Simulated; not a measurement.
# Ga4CN4: the cost of one run

Program: an electronic-structure code. Level of theory: DFT PBEsol, scalar-relativistic, plane waves, PAW. These are calculated values, not measurements.

2 further runs of the same task are left out: 2 set aside as unsound or not needed. Runs told in other sessions of the task aren't counted.

### 1 Starting point

The structure is triclinic, space group P1 (No. 1). The conventional cell has a = 3.181 Å, b = 4.498 Å, c = 21.797 Å, α = 90.00°, β = 90.00°, γ = 90.00°. Ga (site symmetry 1) is surrounded by 3 N at 1.95 Å. N (site symmetry 1) has 3 Ga at 1.95 Å in its first shell of neighbours. Around Ga (site symmetry 1) lie 4 N at 1.95 to 1.99 Å. Around N (site symmetry 1) lie 4 Ga at 1.95 to 2.01 Å. Ga (site symmetry 1) has 4 N at 1.93 to 2.01 Å in its first shell of neighbours. Around N (site symmetry 1) lie 4 Ga at 1.92 to 1.99 Å. Ga (site symmetry 1) has 1 C at 1.81 Å and 3 N at 1.84 to 1.92 Å in its first shell of neighbours. Only part of the 9 independent sites is listed.

Coordinates:

```
Ga N C
1.0
     3.18082    0.00000    0.00000
     0.00000    4.49836    0.00000
     0.00000    0.00000   21.79743
Ga N C
4 4 1
Direct
  0.50000 0.50000 0.18351
  0.00000 0.00000 0.25647
  0.50000 0.49412 0.33186
  0.00000 0.94937 0.39318
  0.00000 0.25000 0.18351
  0.50000 0.75000 0.25647
  0.00000 0.25243 0.33132
  0.50000 0.74855 0.40360
  0.66667 0.74855 0.44626
```

This is the geometry of the first run shown, built on a cell relaxed beforehand with the same method.

### 2 What is varied

Atoms count from 1 in the order of the input.

C is moved along a line over the surface and along the normal, above a rigid substrate.

- position of C9 along the first surface vector, from above N8: 6 values from 0.00 to 2.65 Å, periodic
- height of C9 above the plane of N8: 7 values from 0.93 to 3.29 Å

Nothing else is relaxed. Points are written as (first, second).

### 3 The run at (0.53 Å, 0.93 Å)

The cell repeats along c, and a dipole correction in the vacuum removes the field between the copies.

input.yaml

```yaml
crystal:
  lattice:
    - [3.1808233639, 0.0, 0.0]
    - [0.0, 4.4983635407, 0.0]
    - [0.0, 0.0, 21.7974273702]
  atoms:
    - { symbol: Ga, position: [0.5, 0.5, 0.1835078944] }
    - { symbol: "N", position: [0.0, 0.25, 0.1835078944] }
    - { symbol: Ga, position: [0.0, 0.0, 0.2564711691] }
    - { symbol: "N", position: [0.5, 0.75, 0.2564711691] }
    - { symbol: Ga, position: [0.5, 0.4941215227, 0.3318572234] }
    - { symbol: "N", position: [0.0, 0.2524281737, 0.3313218157] }
    - { symbol: Ga, position: [0.0, 0.9493668018, 0.3931848484] }
    - { symbol: "N", position: [0.5, 0.7485526293, 0.4035993432] }
    - { symbol: C, position: [0.6666666667, 0.7485526293, 0.4462649287], spin: 2.0 }
basis:
  ecutwfc: 420
kpoints:
  mp_grid: { grid: [8, 6, 1] }
hamiltonian:
  xc: pbesol
  pseudopotentials: { kind: paw, paw: { folder: soft_1 } }
scf:
  occupations: { method: gaussian, width: 0.05 }
output:
  forces: true
  eigenvalues: true
  populations: true
magnetization:
  spin_polarized: true
efield:
  axis: 3
  dipole_correction: true
  ramp_width: 0.04
```

Run with:

```sh
$ dft run input.yaml --threads 2 --pin off --max-ram 6144MiB --backend cpu --events-out ev --progress --plain --runs-dir out
```

What time and memory should one allow on 2 threads of Arm Neoverse V2, shared host?

About 85 s, with a peak of 0.85 GiB.
